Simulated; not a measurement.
# Rh: structure types compared, part 3 of 4

Which of 2 starting structures gives the lowest energy for Rh? Each is relaxed alike.

DFT PBEsol, scalar-relativistic, plane waves, PAW. The steps go on from the part before.

## 7. Rough relaxation on the coarse mesh (candidate B)

File input.yaml:

```yaml
crystal:
  lattice:
    - [2.6917446234, 0.0, 0.0]
    - [-1.3458723117, 2.3311192244, 0.0]
    - [0.0, 0.0, 8.79807013]
  atoms:
    - { symbol: Rh, position: [0.0, 0.0, 0.0] }
    - { symbol: Rh, position: [0.33333333, 0.66666667, 0.25] }
    - { symbol: Rh, position: [0.0, 0.0, 0.5] }
    - { symbol: Rh, position: [0.66666667, 0.33333333, 0.75] }
basis:
  ecutwfc: 420
kpoints:
  mp_grid: { grid: [9, 9, 2] }
hamiltonian:
  xc: pbesol
scf:
  occupations: { method: gaussian, width: 0.1 }
  lower_state_search: "off"
output:
  forces: true
  stress: true
  eigenvalues: true
relax:
  adjacent_minimum: "off"
  f_tol: 0.04
  max_steps: 70
  cell: { stress_tol: 0.4 }
```

Standard output:

```text
Warning: RAYON_NUM_THREADS=1 ignored (pool sized by the plan → 1); use --threads N
Engine: dft, aarch64-unknown-linux-gnu
Pseudopotentials: kind: paw
Pseudopotential: Rh, paw, valence charge 17, recommended cutoff 420 eV (normal), Rh.paw
Functional definition: PBEsol
  exchange = pbesol_x
  correlation = pbesol_c
Crystal: 4 atoms, lattice volume = 55.206 Å³
Basis set: ecut = 420 eV, 1091 PW (Γ), exchange–correlation on 36×36×120 points (8 copies of the dense FFT grid, shifted against one another)
Bands: 41, of which v1, the nominal top of the filled ones, is band 34 counted from 1 (33 counted from 0)
Symmetry: 24 space group operations
Space group: P63/mmc (ITA 194), of the structure as read, at distance tolerance 3.8e-5 Å
k-points: 24 of 162
Non-local potential: Rh, projectors of the file, l = 0: 3, l = 1: 2, l = 2: 2, l = 3: 1
PAW form: soft (Blöchl's): semilocal exchange-correlation on the pseudo side does not see the compensation charge
PAW frozen core: Rh, regenerated for the run's functional, and the local potential with it (the file was generated under x = pbe(κ = 0.804, μ = 0.2195149727645171), c = pbe(β = 0.06672455060314922))
PAW one-centre angular grid: Rh, 590 points (default); XC on 64 Gauss nodes
Initial density: superposition of atomic densities (neutral atoms: chi_scale 0, normalization atom), corrected by the library's trained network
Initial wavefunctions: pseudopotential atomic-orbital guess
Functional: x = pbesol(κ = 0.804, μ = 0.12345679012345678), c = pbesol(β = 0.046)
SCF iter   1: F=—  HF=-25354.914576 eV  |F-HF|=—  |Δ(HF+E_count)|=         —  Δρ=1.30e-2  dr2=5.67e-2  ethr=1.77e-3  ⟨swp⟩=6.0  Hψ=3350  notcnv=0  defer=2
preconditioner: auto → Kerker (q_TF=auto, 2.825 Å⁻¹)  [metal: Δε(μ)=0.047 eV  Ē_g=6.550 eV  σ=0.100 eV  W_gap=0.26  n_scr=24 (ndim 8)  ℏωp=30.0 eV  f_vac=0.000  D(μ)=5.52/eV (n_scr^D=64)]
SCF iter   2: F=—  HF=-25354.904871 eV  |F-HF|=—  |Δ(HF+E_count)|=   9.70e-3  Δρ=6.02e-3  dr2=1.16e-2  ethr=8.34e-5  ⟨swp⟩=1.8  Hψ=1512  notcnv=0  defer=4
SCF iter   3: F=—  HF=-25354.901028 eV  |F-HF|=—  |Δ(HF+E_count)|=   3.84e-3  Δρ=1.06e-3  dr2=2.69e-4  ethr=1.71e-5  ⟨swp⟩=2.0  Hψ=1368  notcnv=0  defer=4
SCF iter   4: F=—  HF=-25354.901009 eV  |F-HF|=—  |Δ(HF+E_count)|=   1.94e-5  Δρ=1.43e-4  dr2=1.63e-5  ethr=3.96e-7  ⟨swp⟩=2.3  Hψ=1692  notcnv=0  defer=4
SCF iter   5: F=—  HF=-25354.900973 eV  |F-HF|=—  |Δ(HF+E_count)|=   3.59e-5  Δρ=4.62e-5  dr2=7.85e-7  ethr=2.40e-8  ⟨swp⟩=2.1  Hψ=1621  notcnv=0  defer=4
SCF iter   6: F=-25354.900973 eV  HF=-25354.900973 eV  |F-HF|=5.82e-8  |Δ(HF+E_count)|=   1.19e-7  Δρ=8.88e-6  dr2=7.85e-8  ethr=1.47e-10  ⟨swp⟩=7.0  Hψ=3615  notcnv=0
SCF 1 converged in 6 iterations: F = -25354.900973 eV  dr2 = 7.85e-8
relax step   1: F+E_penalty+E_count = -25354.90097255 eV  Δ(F+E_penalty+E_count) = +0.000e0 eV  max|allowed force component| = 4.626e-17 eV/Å  Δτ_max = 0.0000 Å  P = -5.598 GPa  Ω = 55.206 Å³  (6 SCF iters, dr2 threshold 1.00e-7 eV, accepted)
Crystal: 4 atoms, lattice volume = 53.053 Å³
Basis set: ecut = 420 eV, 1067 PW (Γ), exchange–correlation on 36×36×120 points (8 copies of the dense FFT grid, shifted against one another)
Initial density: handed on by an earlier stage of this run
Initial wavefunctions: those handed on with the density
iter 1 solved again at ethr=1.09e-5 eV; its pass at ethr=3.10e-3 eV (dr2=7.43e-3 eV) is discarded
SCF iter   1: F=—  HF=-25354.904692 eV  |F-HF|=—  |Δ(HF+E_count)|=         —  Δρ=4.31e-3  dr2=7.38e-3  ethr=1.09e-5  ⟨swp⟩=1.2  Hψ=4388  notcnv=0
preconditioner: auto → Kerker (q_TF=auto, 2.844 Å⁻¹)  [metal: Δε(μ)=0.050 eV  Ē_g=6.874 eV  σ=0.100 eV  W_gap=0.28  n_scr=24 (ndim 8)  ℏωp=30.6 eV  f_vac=0.000  D(μ)=5.19/eV (n_scr^D=64)]
SCF iter   2: F=—  HF=-25354.903345 eV  |F-HF|=—  |Δ(HF+E_count)|=   1.35e-3  Δρ=2.17e-3  dr2=1.80e-3  ethr=1.09e-5  ⟨swp⟩=1.5  Hψ=1167  notcnv=0
SCF iter   3: F=—  HF=-25354.903019 eV  |F-HF|=—  |Δ(HF+E_count)|=   3.26e-4  Δρ=4.48e-4  dr2=4.78e-5  ethr=2.65e-6  ⟨swp⟩=2.0  Hψ=1360  notcnv=0
SCF iter   4: F=—  HF=-25354.903024 eV  |F-HF|=—  |Δ(HF+E_count)|=   5.34e-6  Δρ=5.30e-5  dr2=1.12e-6  ethr=7.03e-8  ⟨swp⟩=1.7  Hψ=1385  notcnv=0
iter 5 did not close the SCF: its close was put off for the readings that it lacked (scf_convergence_deferred on its scf_iter line)
SCF iter   5: F=-25354.903024 eV  HF=-25354.903024 eV  |F-HF|=7.44e-8  |Δ(HF+E_count)|=   1.87e-7  Δρ=1.60e-5  dr2=1.33e-7  ethr=1.64e-9  ⟨swp⟩=2.3  Hψ=1329  notcnv=0
SCF iter   6: F=-25354.903024 eV  HF=-25354.903024 eV  |F-HF|=5.36e-9  |Δ(HF+E_count)|=   2.06e-8  Δρ=4.35e-6  dr2=9.59e-9  ethr=1.95e-10  ⟨swp⟩=2.2  Hψ=3116  notcnv=0
SCF 2 converged in 6 iterations: F = -25354.903024 eV  dr2 = 9.59e-9
relax step   2: F+E_penalty+E_count = -25354.90302404 eV  Δ(F+E_penalty+E_count) = -2.051e-3 eV  max|allowed force component| = 1.284e-16 eV/Å  Δτ_max = 0.0000 Å  P = +6.111 GPa  Ω = 53.053 Å³  energy of the carried Pulay correction = +1.231e-3 eV  (6 SCF iters, dr2 threshold 4.00e-7 eV, accepted)
Crystal: 4 atoms, lattice volume = 54.154 Å³
iter 1 solved again at ethr=2.44e-6 eV; its pass at ethr=3.10e-3 eV (dr2=1.66e-3 eV) is discarded
SCF iter   1: F=—  HF=-25354.922846 eV  |F-HF|=—  |Δ(HF+E_count)|=         —  Δρ=2.12e-3  dr2=1.91e-3  ethr=2.44e-6  ⟨swp⟩=1.7  Hψ=4319  notcnv=0
preconditioner: auto → Kerker (q_TF=auto, 2.834 Å⁻¹)  [metal: Δε(μ)=0.038 eV  Ē_g=6.700 eV  σ=0.100 eV  W_gap=0.21  n_scr=24 (ndim 8)  ℏωp=30.3 eV  f_vac=0.000  D(μ)=5.54/eV (n_scr^D=64)]
SCF iter   2: F=—  HF=-25354.922508 eV  |F-HF|=—  |Δ(HF+E_count)|=   3.38e-4  Δρ=1.09e-3  dr2=4.74e-4  ethr=2.44e-6  ⟨swp⟩=2.1  Hψ=1410  notcnv=0
SCF iter   3: F=—  HF=-25354.922427 eV  |F-HF|=—  |Δ(HF+E_count)|=   8.19e-5  Δρ=2.19e-4  dr2=1.18e-5  ethr=6.97e-7  ⟨swp⟩=2.0  Hψ=1354  notcnv=0
SCF iter   4: F=—  HF=-25354.922411 eV  |F-HF|=—  |Δ(HF+E_count)|=   1.55e-5  Δρ=2.51e-5  dr2=2.74e-7  ethr=1.73e-8  ⟨swp⟩=1.4  Hψ=1253  notcnv=0
iter 5 did not close the SCF: its close was put off for the readings that it lacked (scf_convergence_deferred on its scf_iter line)
SCF iter   5: F=-25354.922411 eV  HF=-25354.922411 eV  |F-HF|=1.65e-8  |Δ(HF+E_count)|=   5.14e-8  Δρ=7.81e-6  dr2=3.05e-8  ethr=4.03e-10  ⟨swp⟩=2.3  Hψ=1432  notcnv=0
SCF iter   6: F=-25354.922411 eV  HF=-25354.922411 eV  |F-HF|=1.39e-9  |Δ(HF+E_count)|=   3.88e-9  Δρ=2.42e-6  dr2=2.41e-9  ethr=4.48e-11  ⟨swp⟩=2.0  Hψ=2958  notcnv=0
SCF 3 converged in 6 iterations: F = -25354.922411 eV  dr2 = 2.41e-9
relax step   3: F+E_penalty+E_count = -25354.92241108 eV  Δ(F+E_penalty+E_count) = -1.939e-2 eV  max|allowed force component| = 1.226e-16 eV/Å  Δτ_max = 0.0000 Å  P = -0.234 GPa  Ω = 54.154 Å³  energy of the carried Pulay correction = +5.954e-4 eV  (6 SCF iters, dr2 threshold 4.00e-7 eV, accepted)
Initial wavefunctions: pseudopotential atomic-orbital guess (no wavefunctions were taken with the density)
iter 1 solved again at ethr=4.96e-8 eV; its pass at ethr=3.10e-3 eV (dr2=3.38e-5 eV) is discarded
SCF iter   1: F=—  HF=-25354.921866 eV  |F-HF|=—  |Δ(HF+E_count)|=         —  Δρ=3.85e-5  dr2=1.04e-7  ethr=4.96e-8  ⟨swp⟩=3.2  Hψ=5717  notcnv=0
preconditioner: auto → Kerker (q_TF=auto, 2.834 Å⁻¹)  [metal: Δε(μ)=0.041 eV  Ē_g=6.701 eV  σ=0.100 eV  W_gap=0.23  n_scr=24 (ndim 8)  ℏωp=30.3 eV  f_vac=0.000  D(μ)=5.50/eV (n_scr^D=64)]
SCF iter   2: F=—  HF=-25354.921857 eV  |F-HF|=—  |Δ(HF+E_count)|=   9.19e-6  Δρ=1.97e-5  dr2=2.49e-8  ethr=1.53e-10  ⟨swp⟩=2.2  Hψ=1800  notcnv=0
iter 3 did not close the SCF: its close was put off for the readings that it lacked (scf_convergence_deferred on its scf_iter line)
SCF iter   3: F=-25354.921857 eV  HF=-25354.921857 eV  |F-HF|=6.18e-11  |Δ(HF+E_count)|=   2.08e-8  Δρ=1.96e-6  dr2=5.45e-10  ethr=3.67e-11  ⟨swp⟩=2.7  Hψ=1789  notcnv=0
iter 4 did not close the SCF: its close was put off for the readings that it lacked (scf_convergence_deferred on its scf_iter line)
SCF iter   4: F=-25354.921857 eV  HF=-25354.921857 eV  |F-HF|=7.28e-12  |Δ(HF+E_count)|=  2.58e-10  Δρ=2.70e-7  dr2=2.02e-11  ethr=1.00e-12  ⟨swp⟩=2.5  Hψ=1786  notcnv=0
iter 5 did not close the SCF: its close was put off for the readings that it lacked (scf_convergence_deferred on its scf_iter line)
SCF iter   5: F=-25354.921857 eV  HF=-25354.921857 eV  |F-HF|=3.64e-12  |Δ(HF+E_count)|=  3.64e-12  Δρ=7.56e-8  dr2=4.10e-12  ethr=1.00e-12  ⟨swp⟩=1.0  Hψ=984  notcnv=0
iter 6 did not close the SCF: its close was put off for the readings that it lacked (scf_convergence_deferred on its scf_iter line)
SCF iter   6: F=-25354.921857 eV  HF=-25354.921857 eV  |F-HF|=3.64e-12  |Δ(HF+E_count)|=  3.64e-12  Δρ=1.78e-8  dr2=2.79e-13  ethr=1.00e-12  ⟨swp⟩=1.0  Hψ=984  notcnv=0
SCF iter   7: F=-25354.921857 eV  HF=-25354.921857 eV  |F-HF|=1.09e-11  |Δ(HF+E_count)|=  1.09e-11  Δρ=4.52e-9  dr2=8.50e-15  ethr=1.00e-12  ⟨swp⟩=1.0  Hψ=2064  notcnv=0
SCF 4 converged in 7 iterations: F = -25354.921857 eV  dr2 = 8.50e-15
relax step   4: F+E_penalty+E_count = -25354.92185672 eV  Δ(F+E_penalty+E_count) = +5.544e-4 eV  max|allowed force component| = 1.064e-16 eV/Å  Δτ_max = 0.0000 Å  P = -0.229 GPa  Ω = 54.154 Å³  stress off target by 3.83e-1 GPa  SCF on the basis re-selected at this cell (its energy is not comparable with the rows above)  (7 SCF iters)
basis re-selected at this cell: Δ(F+E_penalty+E_count) = +5.544e-4 eV, ΔP = +0.004 GPa vs the last step (what re-selecting the basis moved, of the pressure what is left beyond the Pulay correction that the steps carried, after the strain that the cell walked since its last selection, with what the two solves' SCF thresholds leave and, on support functions, any second-order correction that the steps lacked; it is no measure of the basis error at this ecutwfc). This SCF's stress stands 3.83e-1 GPa from its target on what of the cell is left free (relax.cell.stress_tol is 4.00e-1 GPa) and its largest allowed force component is 1.06e-16 eV/Å (relax.f_tol is 4.00e-2 eV/Å): within both
SCF converged after 7 iterations
Free energy (F): -25354.921857 eV
Harris-Foulkes:  -25354.921857 eV  (|F-HF|=1.09e-11)
Internal energy: -25354.894364 eV  (E = F + TS)
E sigma→0 (E₀):  -25354.908110 eV
Entropy (-TS):   -0.027493 eV (-6.873 meV/atom)
Fermi energy:    22.707413 eV
--- Per-component energies (eV) ---
  E_band       = -323.207747
  E_kinetic    = 2294.769189
  E_local      = -6179.254262  (includes V_loc(G=0)·N_el)
  E_nonlocal   = 1425.379603
  E_hartree    = 2167.673624
  E_xc         = -883.246794
  E_vxc        = -1112.930183  (∫ρ·V_xc dr)
  E_paw        = -14095.308266  (= ΣΔE_a)
  E_vpaw       = -1086.522530  (= ΣTr[D̂ρ^β])
  E_aug_tail   = 0.003186  (compensation charges beyond the density's cutoff)
  E_ewald      = -10086.015443
  E_core_change = 1.104799  (= ΣΔE_core)
  E_smearing   = -0.027493  (= −TS)
  E_closure    = -0.000000  (closes the sum)
  Σ components = -25354.921857   (vs F -25354.921857, Δ=0.00e0)
--- Forces (eV/Å), atoms counted from 1 ---
  atom   1  Rh     0.00000000     0.00000000     0.00000000
  atom   2  Rh    -0.00000000     0.00000000     0.00000000
  atom   3  Rh    -0.00000000     0.00000000     0.00000000
  atom   4  Rh    -0.00000000    -0.00000000    -0.00000000
  max |Σ_I F_I| component: 1.85e-17 eV/Å
--- Stress (GPa, compression-positive) ---
       -0.152822       0.000000      -0.000000
        0.000000      -0.152822      -0.000000
       -0.000000      -0.000000      -0.382523
  P = ⅓ Tr σ = -0.2294 GPa (-2.294 kbar)
--- Band table (eV; the first three rows and the last of 24) ---
  k-point 0: bands = ["-56.1668", "-56.1252", "-56.0753", "-56.0332", "-24.4337", "-24.0646", "-24.0287", "-23.7379", "-23.7379", "-23.7044", "-23.7044", "-23.6484", "-23.6484", "-23.6456", "-23.6145", "-23.6145", "14.5198", "16.3350", "16.3775", "16.3919", "19.3745", "19.4282", "19.4463", "19.4463", "19.5022", "19.5022", "19.5402", "19.8874", "19.8874", "20.0260", "20.0260", "21.2236", "21.2236", "21.8033", "21.8033", "22.3681", "22.3681", "23.1572", "23.1572", "23.3516", "31.4620"]
  k-point 1: bands = ["-56.1505", "-56.1505", "-56.0497", "-56.0497", "-24.3219", "-24.3219", "-23.7643", "-23.7643", "-23.7242", "-23.7242", "-23.7242", "-23.7242", "-23.6284", "-23.6284", "-23.6284", "-23.6284", "15.1373", "15.1373", "16.5286", "16.5286", "19.3072", "19.3072", "19.6019", "19.6019", "19.6019", "19.6019", "19.7688", "19.7688", "19.7688", "19.7688", "21.5038", "21.5038", "21.5407", "21.5407", "21.5407", "21.5407", "22.7925", "22.7925", "22.7925", "22.7925", "33.9849"]
  k-point 2: bands = ["-56.1545", "-56.1160", "-56.0661", "-56.0271", "-24.4037", "-24.0709", "-24.0407", "-23.8056", "-23.7594", "-23.7544", "-23.7211", "-23.7025", "-23.6847", "-23.6651", "-23.6570", "-23.6262", "14.9574", "16.7031", "16.7493", "16.7735", "18.7665", "19.0331", "19.2444", "19.2593", "19.3909", "19.7339", "19.7441", "19.9969", "20.1993", "20.2140", "20.3273", "20.7420", "20.9419", "21.3864", "21.9195", "22.3255", "22.3774", "22.6208", "23.2103", "25.6683", "31.3876"]
  k-point 23: bands = ["-56.0358", "-56.0358", "-55.9860", "-55.9860", "-24.2213", "-24.2213", "-24.2083", "-24.2083", "-24.0805", "-24.0805", "-24.0591", "-24.0591", "-23.8406", "-23.8406", "-23.8377", "-23.8377", "17.3460", "17.3460", "17.9535", "17.9535", "18.3141", "18.3141", "18.5118", "18.5118", "19.4406", "19.4406", "19.4470", "19.4470", "20.9007", "20.9007", "21.6222", "21.6222", "22.8511", "22.8511", "23.0979", "23.0979", "29.6137", "29.6137", "29.7875", "29.7875", "30.5240"]
--- Relaxed structure (3 steps of the walk, 3 accepted, 1 SCFs on fresh bases) ---
  F+E_penalty+E_count = -25354.92185672 eV   max|allowed force component| = 1.064e-16 eV/Å   (the final SCF, on the basis selected at the relaxed cell)
  cell:  # Å, volume = 54.1538 Å³
    - [2.6790411587895075, -7.112829508385011e-34, 1.8153114903696044e-34]
    - [-1.3395205793947538, 2.3201177012958136, -6.2345155250717945e-19]
    - [-5.933414953671064e-34, -2.353020139100361e-18, 8.712427161976306]
  atoms:
    - { symbol: Rh, position: [-3.611769495096866e-35, -7.465763875713361e-35, -2.508271354213118e-36] }
    - { symbol: Rh, position: [0.33333333333333337, 0.6666666666666667, 0.25] }
    - { symbol: Rh, position: [4.81482486096809e-35, 0.0, 0.5] }
    - { symbol: Rh, position: [0.6666666666666665, 0.33333333333333337, 0.75] }
```

Run time: 12 s. Hardware: 1 thread of an Arm CPU, shared host; peak memory 0.33 GiB.

Relaxation path:

```csv
step,energy from step 1 (eV/cell),largest force component (eV/Å),pressure (GPa),volume (Å³)
1,0.0000,0.0000,-5.60,55.21
2,-0.0021,0.0000,6.11,53.05
3,-0.0214,0.0000,-0.23,54.15
4,-0.0209,0.0000,-0.23,54.15
```

Step 1 is the start. Step 4 repeats the geometry before it on a plane-wave basis chosen anew for that cell, so its energy need not be comparable with the rows above.

|  | before | after | change |
| --- | --- | --- | --- |
| a (Å) | 2.692 | 2.679 | -0.5 % |
| b (Å) | 2.692 | 2.679 | -0.5 % |
| c (Å) | 8.798 | 8.712 | -1.0 % |
| volume (Å³/atom) | 13.80 | 13.54 | -1.9 % |
| shortest distance (Å) | 2.692 | 2.671 | -0.8 % |
| space group (0.01 Å) | P6_3/mmc | P6_3/mmc | same |

Forces and stress were held to the start's 24 operations: a distortion of lower symmetry was not tested.

(Continued in part 4 of 4.)
